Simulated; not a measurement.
# WS2: guest atoms put in

Aim: for WS2, relax the crystal and test it as a host for Na.

Method: DFT PBE+D3(BJ), scalar-relativistic, plane waves, PAW.

5 further runs of the same task are left out: 5 set aside as unsound or not needed.

## 1. Starting point

The structure is trigonal, space group R3m (No. 160). The conventional cell has a = 3.158 Å, b = 3.158 Å, c = 18.490 Å, α = 90.00°, β = 90.00°, γ = 120.00°. W (site symmetry 3m) is surrounded by 6 S at 2.39 to 2.42 Å. Around S (site symmetry 3m) lie 3 W at 2.39 Å. Around S (site symmetry 3m) lie 3 W at 2.42 Å.

Structure file:

```
CELL_PARAMETERS angstrom
1.57900 0.91164 6.16333
-1.57900 0.91164 6.16333
0.00000 -1.82327 6.16333
ATOMIC_POSITIONS crystal
W 0.00000 0.00000 0.00000
S 0.24970 0.24970 0.24970
S 0.41900 0.41900 0.41900
```

Source of the structure: the Crystallography Open Database.

## 2. A first look at the start

Contents of input.yaml:

```yaml
crystal:
  lattice:
    - [1.579, 0.9116360751, 6.1633333333]
    - [-1.579, 0.9116360751, 6.1633333333]
    - [0.0, -1.8232721501, 6.1633333333]
  atoms:
    - { symbol: W, position: [0.0, 0.0, 0.0] }
    - { symbol: S, position: [0.2497, 0.2497, 0.2497] }
    - { symbol: S, position: [0.419, 0.419, 0.419] }
basis:
  ecutwfc: 420
kpoints:
  mp_grid: { grid: [6, 6, 6] }
hamiltonian:
  xc: pbe
  dispersion: d3bj
scf:
  occupations: { method: gaussian, width: 0.1 }
output:
  forces: true
  stress: true
  eigenvalues: true
```

Command:

```console
> dft run input.yaml --threads 2 --pin off --max-ram 5120MiB --backend cpu --events-out ev --progress --plain --runs-dir out
```

Output, cut to the lines that bear on the results:

```text
[...]
SCF converged after 8 iterations
Free energy (F): -12192.645870 eV
[...]
E sigma→0 (E₀):  -12192.645870 eV
Fermi energy:    12.260054 eV
[...]
--- Forces (eV/Å), atoms counted from 1 ---
  atom   1  W      0.00000000     0.00000000     0.60763751
  atom   2  S     -0.00000000    -0.00000000    -0.52155388
  atom   3  S     -0.00000000    -0.00000000    -0.08608053
[...]
--- Stress (GPa, compression-positive) ---
        0.406554       0.000000       0.000000
        0.000000       0.406554       0.000000
        0.000000       0.000000       0.844921
  P = ⅓ Tr σ = 0.5527 GPa (5.527 kbar)
--- Band table (eV; the first three rows and the last of 32) ---
  k-point 0: bands = ["-62.8166", "-27.1231", "-26.9404", "-26.9404", "-3.9240", "-1.9303", "4.0931", "8.2075", "8.2075", "9.4557", "9.4557", "10.1760", "10.5538", "13.9418", "13.9418", "14.2863", "14.2863"]
[...]
```

It took 1.4 s on 2 threads of Arm Neoverse V2, shared host; peak memory 0.32 GiB.

Read-out: pressure 0.6 GPa, largest force 0.61 eV/Å, gap on this mesh 1.02 eV. With stress or forces this large, a rough relaxation on a coarse mesh goes ahead of the careful one.

## 3. A loose first relaxation

Changes to input.yaml since step 2:

```diff
@@ -22 +22,6 @@
   eigenvalues: true
+relax:
+  adjacent_minimum: "off"
+  f_tol: 0.05
+  max_steps: 70
+  cell: { stress_tol: 0.5 }
```

Command:

```console
> dft run input.yaml --threads 2 --pin off --max-ram 5120MiB --backend cpu --events-out ev --progress --plain --runs-dir out
```

Output:

```text
Warning: RAYON_NUM_THREADS=2 ignored (pool sized by the plan → 2); use --threads N
basis.fft_grid_basis auto: the FFT boxes are laid along the combinations [[1, 0, -1], [0, 1, -1], [0, 0, 1]] of the cell's own vectors, 3.158, 3.158 and 6.427 Å long. The dense box has 24×24×45 points. Along the cell's own vectors, as sized, it would have 45×45×45, 3.52 times as many. Of the 6 symmetry operations that the crystal satisfies within crystal.symmetry.tolerance (time reversal apart; of a slab, those that keep its plane) the dense box along the cell's own vectors carries 6, and the one as laid loses 4 of those. basis.fft_grid_basis: typed keeps the cell's own vectors: state it where this run's energies or levels are differenced outside the engine with another run's, or held beside a run that keeps those vectors.
Engine: dft, aarch64-unknown-linux-gnu
Pseudopotentials: kind: paw
Pseudopotential: W, paw, valence charge 14, recommended cutoff 420 eV (normal), W.paw
Pseudopotential: S, paw, valence charge 6, recommended cutoff 420 eV (normal), S.paw
Functional definition: PBE
  parameter kappa = 0.804
  parameter beta = 0.06672455060314922
  exchange = pbe_x(kappa = kappa, mu = beta*pi^2/3)
  correlation = pbe_c(beta = beta)
Crystal: 3 atoms, lattice volume = 53.232 Å³
Basis set: ecut = 420 eV, 1011 PW (Γ), FFT grids on a1−a3, a2−a3, a3, exchange–correlation on 48×48×90 points (8 copies of the dense FFT grid, shifted against one another)
Bands: 17, of which v1, the nominal top of the filled ones, is band 13 counted from 1 (12 counted from 0)
Symmetry: 6 space group operations
Space group: R3m (ITA 160), of the structure as read, at distance tolerance 3.8e-5 Å
k-points: 32 of 216 (time reversal used)
Non-local potential: W, projectors of the file, l = 0: 3, l = 1: 2, l = 2: 2, l = 3: 1
Non-local potential: S, projectors of the file, l = 0: 2, l = 1: 2, l = 2: 2
PAW form: soft (Blöchl's): semilocal exchange-correlation on the pseudo side does not see the compensation charge
PAW one-centre angular grid: W, 590 points (default); XC on 64 Gauss nodes
PAW one-centre angular grid: S, 110 points (default); XC on 64 Gauss nodes
Initial density: superposition of atomic densities (neutral atoms: chi_scale 0, normalization atom), corrected by the library's trained network
Initial wavefunctions: pseudopotential atomic-orbital guess
Functional: x = pbe(κ = 0.804, μ = 0.2195149727645171), c = pbe(β = 0.06672455060314922)
SCF iter   1: F=—  HF=-12192.641289 eV  |F-HF|=—  |Δ(HF+E_count)|=         —  Δρ=5.26e-3  dr2=7.44e-3  ethr=1.77e-3  ⟨swp⟩=5.7  Hψ=3051  notcnv=0
preconditioner: auto → none  [insulator: Δε(μ)=1.017 eV  Ē_g=8.847 eV  σ=0.100 eV  W_gap=1.00  n_scr=16 (ndim 8)  ℏωp=21.6 eV  f_vac=0.015  D(μ)=0.00/eV (n_scr^D=0)  ε∞_Penn≈7.0]
SCF iter   2: F=—  HF=-12192.645397 eV  |F-HF|=—  |Δ(HF+E_count)|=   4.11e-3  Δρ=3.44e-3  dr2=1.07e-2  ethr=2.86e-5  ⟨swp⟩=2.0  Hψ=1001  notcnv=0
SCF iter   3: F=—  HF=-12192.645277 eV  |F-HF|=—  |Δ(HF+E_count)|=   1.21e-4  Δρ=2.26e-3  dr2=3.85e-3  ethr=2.86e-5  ⟨swp⟩=2.1  Hψ=765  notcnv=0
SCF iter   4: F=—  HF=-12192.645681 eV  |F-HF|=—  |Δ(HF+E_count)|=   4.04e-4  Δρ=1.03e-3  dr2=4.53e-4  ethr=1.48e-5  ⟨swp⟩=2.2  Hψ=691  notcnv=0
SCF iter   5: F=—  HF=-12192.645883 eV  |F-HF|=—  |Δ(HF+E_count)|=   2.02e-4  Δρ=3.25e-4  dr2=5.69e-5  ethr=1.74e-6  ⟨swp⟩=2.2  Hψ=748  notcnv=0
SCF iter   6: F=—  HF=-12192.645867 eV  |F-HF|=—  |Δ(HF+E_count)|=   1.56e-5  Δρ=8.59e-5  dr2=2.23e-6  ethr=2.19e-7  ⟨swp⟩=2.1  Hψ=768  notcnv=0
SCF iter   7: F=—  HF=-12192.645870 eV  |F-HF|=—  |Δ(HF+E_count)|=   2.48e-6  Δρ=1.98e-5  dr2=4.17e-7  ethr=8.57e-9  ⟨swp⟩=2.0  Hψ=832  notcnv=0
SCF iter   8: F=-12192.645870 eV  HF=-12192.645870 eV  |F-HF|=2.74e-9  |Δ(HF+E_count)|=   9.19e-8  Δρ=5.13e-6  dr2=2.48e-8  ethr=3.85e-10  ⟨swp⟩=6.1  Hψ=2553  notcnv=0
SCF 1 converged in 8 iterations: F = -12192.645870 eV  dr2 = 2.48e-8
relax step   1: F+E_penalty+E_count = -12192.64586999 eV  Δ(F+E_penalty+E_count) = +0.000e0 eV  max|allowed force component| = 6.076e-1 eV/Å  Δτ_max = 0.0000 Å  P = +0.553 GPa  Ω = 53.232 Å³  (8 SCF iters, dr2 threshold 1.00e-7 eV, accepted)
Crystal: 3 atoms, lattice volume = 51.252 Å³
Basis set: ecut = 420 eV, 999 PW (Γ), FFT grids on a1−a3, a2−a3, a3, exchange–correlation on 48×48×90 points (8 copies of the dense FFT grid, shifted against one another)
Initial density: handed on by an earlier stage of this run
Initial wavefunctions: those handed on with the density
iter 1 solved again at ethr=3.74e-5 eV; its pass at ethr=3.10e-3 eV (dr2=9.74e-3 eV) is discarded
SCF iter   1: F=—  HF=-12192.653284 eV  |F-HF|=—  |Δ(HF+E_count)|=         —  Δρ=4.77e-3  dr2=9.81e-3  ethr=3.74e-5  ⟨swp⟩=1.8  Hψ=3327  notcnv=0
preconditioner: auto → none  [insulator: Δε(μ)=0.851 eV  Ē_g=8.875 eV  σ=0.100 eV  W_gap=1.00  n_scr=16 (ndim 8)  ℏωp=22.0 eV  f_vac=0.004  D(μ)=0.00/eV (n_scr^D=0)  ε∞_Penn≈7.1]
SCF iter   2: F=—  HF=-12192.651425 eV  |F-HF|=—  |Δ(HF+E_count)|=   1.86e-3  Δρ=2.22e-3  dr2=2.20e-3  ethr=3.74e-5  ⟨swp⟩=2.0  Hψ=768  notcnv=0
SCF iter   3: F=—  HF=-12192.651246 eV  |F-HF|=—  |Δ(HF+E_count)|=   1.79e-4  Δρ=1.02e-3  dr2=3.01e-4  ethr=8.45e-6  ⟨swp⟩=2.2  Hψ=741  notcnv=0
SCF iter   4: F=—  HF=-12192.651252 eV  |F-HF|=—  |Δ(HF+E_count)|=   5.68e-6  Δρ=1.37e-4  dr2=1.59e-5  ethr=1.16e-6  ⟨swp⟩=2.3  Hψ=815  notcnv=0
SCF iter   5: F=—  HF=-12192.651283 eV  |F-HF|=—  |Δ(HF+E_count)|=   3.10e-5  Δρ=2.17e-5  dr2=2.94e-7  ethr=6.10e-8  ⟨swp⟩=2.1  Hψ=747  notcnv=0
SCF iter   6: F=-12192.651283 eV  HF=-12192.651283 eV  |F-HF|=2.72e-9  |Δ(HF+E_count)|=   4.19e-9  Δρ=7.07e-6  dr2=1.91e-8  ethr=1.13e-9  ⟨swp⟩=3.3  Hψ=2395  notcnv=0
SCF 2 converged in 6 iterations: F = -12192.651283 eV  dr2 = 1.91e-8
relax step   2: F+E_penalty+E_count = -12192.65128272 eV  Δ(F+E_penalty+E_count) = -5.413e-3 eV  max|allowed force component| = 2.883e-1 eV/Å  Δτ_max = 0.0729 Å  P = +0.303 GPa  Ω = 51.252 Å³  energy of the carried Pulay correction = +3.648e-4 eV  (6 SCF iters, dr2 threshold 3.00e-7 eV, accepted)
Crystal: 3 atoms, lattice volume = 52.230 Å³
iter 1 solved again at ethr=1.11e-5 eV; its pass at ethr=3.10e-3 eV (dr2=2.89e-3 eV) is discarded
SCF iter   1: F=—  HF=-12192.657869 eV  |F-HF|=—  |Δ(HF+E_count)|=         —  Δρ=1.95e-3  dr2=2.70e-3  ethr=1.11e-5  ⟨swp⟩=2.1  Hψ=3125  notcnv=0
preconditioner: auto → none  [insulator: Δε(μ)=0.934 eV  Ē_g=8.846 eV  σ=0.100 eV  W_gap=1.00  n_scr=16 (ndim 8)  ℏωp=21.8 eV  f_vac=0.011  D(μ)=0.00/eV (n_scr^D=0)  ε∞_Penn≈7.1]
SCF iter   2: F=—  HF=-12192.657910 eV  |F-HF|=—  |Δ(HF+E_count)|=   4.16e-5  Δρ=1.63e-3  dr2=4.00e-3  ethr=1.04e-5  ⟨swp⟩=2.0  Hψ=766  notcnv=0
SCF iter   3: F=—  HF=-12192.657410 eV  |F-HF|=—  |Δ(HF+E_count)|=   5.01e-4  Δρ=8.51e-4  dr2=7.18e-4  ethr=1.04e-5  ⟨swp⟩=2.0  Hψ=758  notcnv=0
SCF iter   4: F=—  HF=-12192.657316 eV  |F-HF|=—  |Δ(HF+E_count)|=   9.35e-5  Δρ=3.75e-4  dr2=5.85e-5  ethr=2.76e-6  ⟨swp⟩=2.1  Hψ=694  notcnv=0
SCF iter   5: F=—  HF=-12192.657316 eV  |F-HF|=—  |Δ(HF+E_count)|=   1.05e-7  Δρ=1.23e-4  dr2=1.76e-5  ethr=2.25e-7  ⟨swp⟩=2.0  Hψ=732  notcnv=0
SCF iter   6: F=—  HF=-12192.657314 eV  |F-HF|=—  |Δ(HF+E_count)|=   2.39e-6  Δρ=3.83e-5  dr2=4.76e-7  ethr=6.78e-8  ⟨swp⟩=2.1  Hψ=737  notcnv=0
SCF iter   7: F=-12192.657314 eV  HF=-12192.657314 eV  |F-HF|=8.46e-9  |Δ(HF+E_count)|=   7.39e-8  Δρ=6.71e-6  dr2=1.76e-8  ethr=1.15e-9  ⟨swp⟩=6.0  Hψ=2470  notcnv=0
SCF 3 converged in 7 iterations: F = -12192.657314 eV  dr2 = 1.76e-8
relax step   3: F+E_penalty+E_count = -12192.65731381 eV  Δ(F+E_penalty+E_count) = -6.031e-3 eV  max|allowed force component| = 3.857e-2 eV/Å  Δτ_max = 0.0285 Å  P = -0.185 GPa  Ω = 52.230 Å³  energy of the carried Pulay correction = +1.829e-4 eV  (7 SCF iters, dr2 threshold 3.00e-7 eV, accepted)
Initial wavefunctions: pseudopotential atomic-orbital guess (no wavefunctions were taken with the density)
iter 1 solved again at ethr=2.95e-7 eV; its pass at ethr=3.10e-3 eV (dr2=7.68e-5 eV) is discarded
SCF iter   1: F=—  HF=-12192.657146 eV  |F-HF|=—  |Δ(HF+E_count)|=         —  Δρ=3.84e-5  dr2=1.25e-7  ethr=2.95e-7  ⟨swp⟩=3.1  Hψ=4580  notcnv=0
preconditioner: auto → none  [insulator: Δε(μ)=0.924 eV  Ē_g=8.845 eV  σ=0.100 eV  W_gap=1.00  n_scr=16 (ndim 8)  ℏωp=21.8 eV  f_vac=0.009  D(μ)=0.00/eV (n_scr^D=0)  ε∞_Penn≈7.1]
SCF iter   2: F=—  HF=-12192.657145 eV  |F-HF|=—  |Δ(HF+E_count)|=   1.05e-6  Δρ=1.86e-5  dr2=2.70e-8  ethr=4.80e-10  ⟨swp⟩=3.2  Hψ=1067  notcnv=0
SCF iter   3: F=—  HF=-12192.657145 eV  |F-HF|=—  |Δ(HF+E_count)|=   2.26e-8  Δρ=2.59e-6  dr2=6.53e-9  ethr=1.04e-10  ⟨swp⟩=2.1  Hψ=822  notcnv=0
iter 4 did not close the SCF: its close was put off for the readings that it lacked (scf_convergence_deferred on its scf_iter line)
SCF iter   4: F=-12192.657145 eV  HF=-12192.657145 eV  |F-HF|=4.91e-11  |Δ(HF+E_count)|=   1.24e-9  Δρ=8.81e-7  dr2=1.84e-10  ethr=2.51e-11  ⟨swp⟩=2.0  Hψ=768  notcnv=0
iter 5 did not close the SCF: its close was put off for the readings that it lacked (scf_convergence_deferred on its scf_iter line)
SCF iter   5: F=-12192.657145 eV  HF=-12192.657145 eV  |F-HF|=1.27e-11  |Δ(HF+E_count)|=  1.09e-10  Δρ=1.91e-7  dr2=2.25e-11  ethr=1.00e-12  ⟨swp⟩=2.4  Hψ=844  notcnv=0
SCF iter   6: F=-12192.657145 eV  HF=-12192.657145 eV  |F-HF|=3.64e-12  |Δ(HF+E_count)|=  1.82e-12  Δρ=3.86e-8  dr2=1.83e-12  ethr=1.00e-12  ⟨swp⟩=2.0  Hψ=1514  notcnv=0
SCF 4 converged in 6 iterations: F = -12192.657145 eV  dr2 = 1.83e-12
relax step   4: F+E_penalty+E_count = -12192.65714479 eV  Δ(F+E_penalty+E_count) = +1.690e-4 eV  max|allowed force component| = 3.858e-2 eV/Å  Δτ_max = 0.0000 Å  P = -0.186 GPa  Ω = 52.230 Å³  stress off target by 3.81e-1 GPa  SCF on the basis re-selected at this cell (its energy is not comparable with the rows above)  (6 SCF iters)
basis re-selected at this cell: Δ(F+E_penalty+E_count) = +1.690e-4 eV, ΔP = -0.001 GPa vs the last step (what re-selecting the basis moved, of the pressure what is left beyond the Pulay correction that the steps carried, after the strain that the cell walked since its last selection, with what the two solves' SCF thresholds leave and, on support functions, any second-order correction that the steps lacked; it is no measure of the basis error at this ecutwfc). This SCF's stress stands 3.81e-1 GPa from its target on what of the cell is left free (relax.cell.stress_tol is 5.00e-1 GPa) and its largest allowed force component is 3.86e-2 eV/Å (relax.f_tol is 5.00e-2 eV/Å): within both
SCF converged after 6 iterations
Free energy (F): -12192.657145 eV
Harris-Foulkes:  -12192.657145 eV  (|F-HF|=3.64e-12)
Internal energy: -12192.657145 eV  (E = F + TS)
E sigma→0 (E₀):  -12192.657145 eV
Fermi energy:    12.587776 eV
--- Per-component energies (eV) ---
  E_band       = -177.939089
  E_kinetic    = 667.225256
  E_local      = -1667.550189  (includes V_loc(G=0)·N_el)
  E_nonlocal   = 57.428517
  E_hartree    = 657.861663
  E_xc         = -462.587190
  E_vxc        = -415.633052  (∫ρ·V_xc dr)
  E_paw        = -9763.165129  (= ΣΔE_a)
  E_vpaw       = -135.132842  (= ΣTr[D̂ρ^β])
  E_aug_tail   = -0.000062  (compensation charges beyond the density's cutoff)
  E_ewald      = -1680.561945
  E_disp       = -1.308067  (pairwise vdW)
  E_smearing   = -0.000000  (= −TS)
  E_closure    = -0.000000  (closes the sum)
  Σ components = -12192.657145   (vs F -12192.657145, Δ=0.00e0)
--- Forces (eV/Å), atoms counted from 1 ---
  atom   1  W      0.00000000     0.00000000     0.01803268
  atom   2  S     -0.00000000     0.00000000     0.02054357
  atom   3  S      0.00000000    -0.00000000    -0.03857474
  max |Σ_I F_I| component: 1.51e-6 eV/Å
--- Stress (GPa, compression-positive) ---
       -0.088572       0.000000       0.000000
        0.000000      -0.088572      -0.000000
        0.000000      -0.000000      -0.381023
  P = ⅓ Tr σ = -0.1861 GPa (-1.861 kbar)
--- Band table (eV; the first three rows and the last of 32) ---
  k-point 0: bands = ["-62.4941", "-26.7978", "-26.6112", "-26.6112", "-3.6090", "-1.5623", "4.3284", "8.6027", "8.6027", "9.8119", "9.8119", "10.7022", "10.7931", "14.2703", "14.2703", "14.5747", "14.5747"]
  k-point 1: bands = ["-62.4894", "-26.7810", "-26.7038", "-26.6327", "-3.1472", "-1.4346", "4.8842", "7.5892", "8.5929", "9.0442", "9.1845", "10.5648", "10.8353", "13.5891", "14.2616", "14.4884", "14.9581"]
  k-point 2: bands = ["-62.4800", "-26.8846", "-26.7471", "-26.6755", "-2.0447", "-1.1370", "5.3753", "6.5163", "7.0820", "8.2915", "9.7826", "9.9270", "10.1427", "13.7582", "14.1277", "15.4443", "15.6830"]
  k-point 31: bands = ["-62.4941", "-26.7979", "-26.6112", "-26.6112", "-3.3151", "-2.1089", "5.5562", "8.0966", "8.5794", "8.5794", "9.8601", "9.8601", "12.1351", "14.3527", "14.3527", "14.4326", "14.4326"]
--- Relaxed structure (3 steps of the walk, 3 accepted, 1 SCFs on fresh bases) ---
  F+E_penalty+E_count = -12192.65714479 eV   max|allowed force component| = 3.858e-2 eV/Å   (the final SCF, on the basis selected at the relaxed cell)
  cell:  # Å, volume = 52.2299 Å³
    - [1.5783988343701512, 0.9112889919285646, 6.05195081636289]
    - [-1.5783988343701512, 0.9112889919285646, 6.05195081636289]
    - [7.292157237808984e-34, -1.8225779838080325, 6.051950816370282]
  atoms:
    - { symbol: W, position: [0.0006337103499535882, 0.0006337103499535882, 0.0006337103499535882] }
    - { symbol: S, position: [0.2472970784613355, 0.2472970784613355, 0.24729707846133547] }
    - { symbol: S, position: [0.420769211188711, 0.420769211188711, 0.42076921118871097] }
```

Run time: 6.4 s. Hardware: 2 threads of Arm Neoverse V2, shared host; peak memory 0.34 GiB.

Relaxation path:

| step | energy from step 1 (eV/cell) | largest force component (eV/Å) | pressure (GPa) | volume (Å³) |
| --- | --- | --- | --- | --- |
| 1 | 0.0000 | 0.6076 | 0.55 | 53.23 |
| 2 | -0.0054 | 0.2883 | 0.30 | 51.25 |
| 3 | -0.0114 | 0.0386 | -0.18 | 52.23 |
| 4 | -0.0113 | 0.0386 | -0.19 | 52.23 |

Step 1 is the start. Step 4 repeats the geometry before it on a plane-wave basis chosen anew for that cell, so its energy need not be comparable with the rows above.

Lengths and angles in the start's conventional setting:

|  | before | after | change |
| --- | --- | --- | --- |
| a (Å) | 3.158 | 3.157 | 0.0 % |
| b (Å) | 3.158 | 3.157 | 0.0 % |
| c (Å) | 18.490 | 18.156 | -1.8 % |
| volume (Å³/atom) | 17.74 | 17.41 | -1.9 % |
| shortest distance (Å) | 2.391 | 2.408 | +0.7 % |
| space group (0.01 Å) | R3m | R3m | same |

The run keeps the 6 symmetry operations of the start, so it could not have lowered the symmetry.

[end of part 1 of 4]
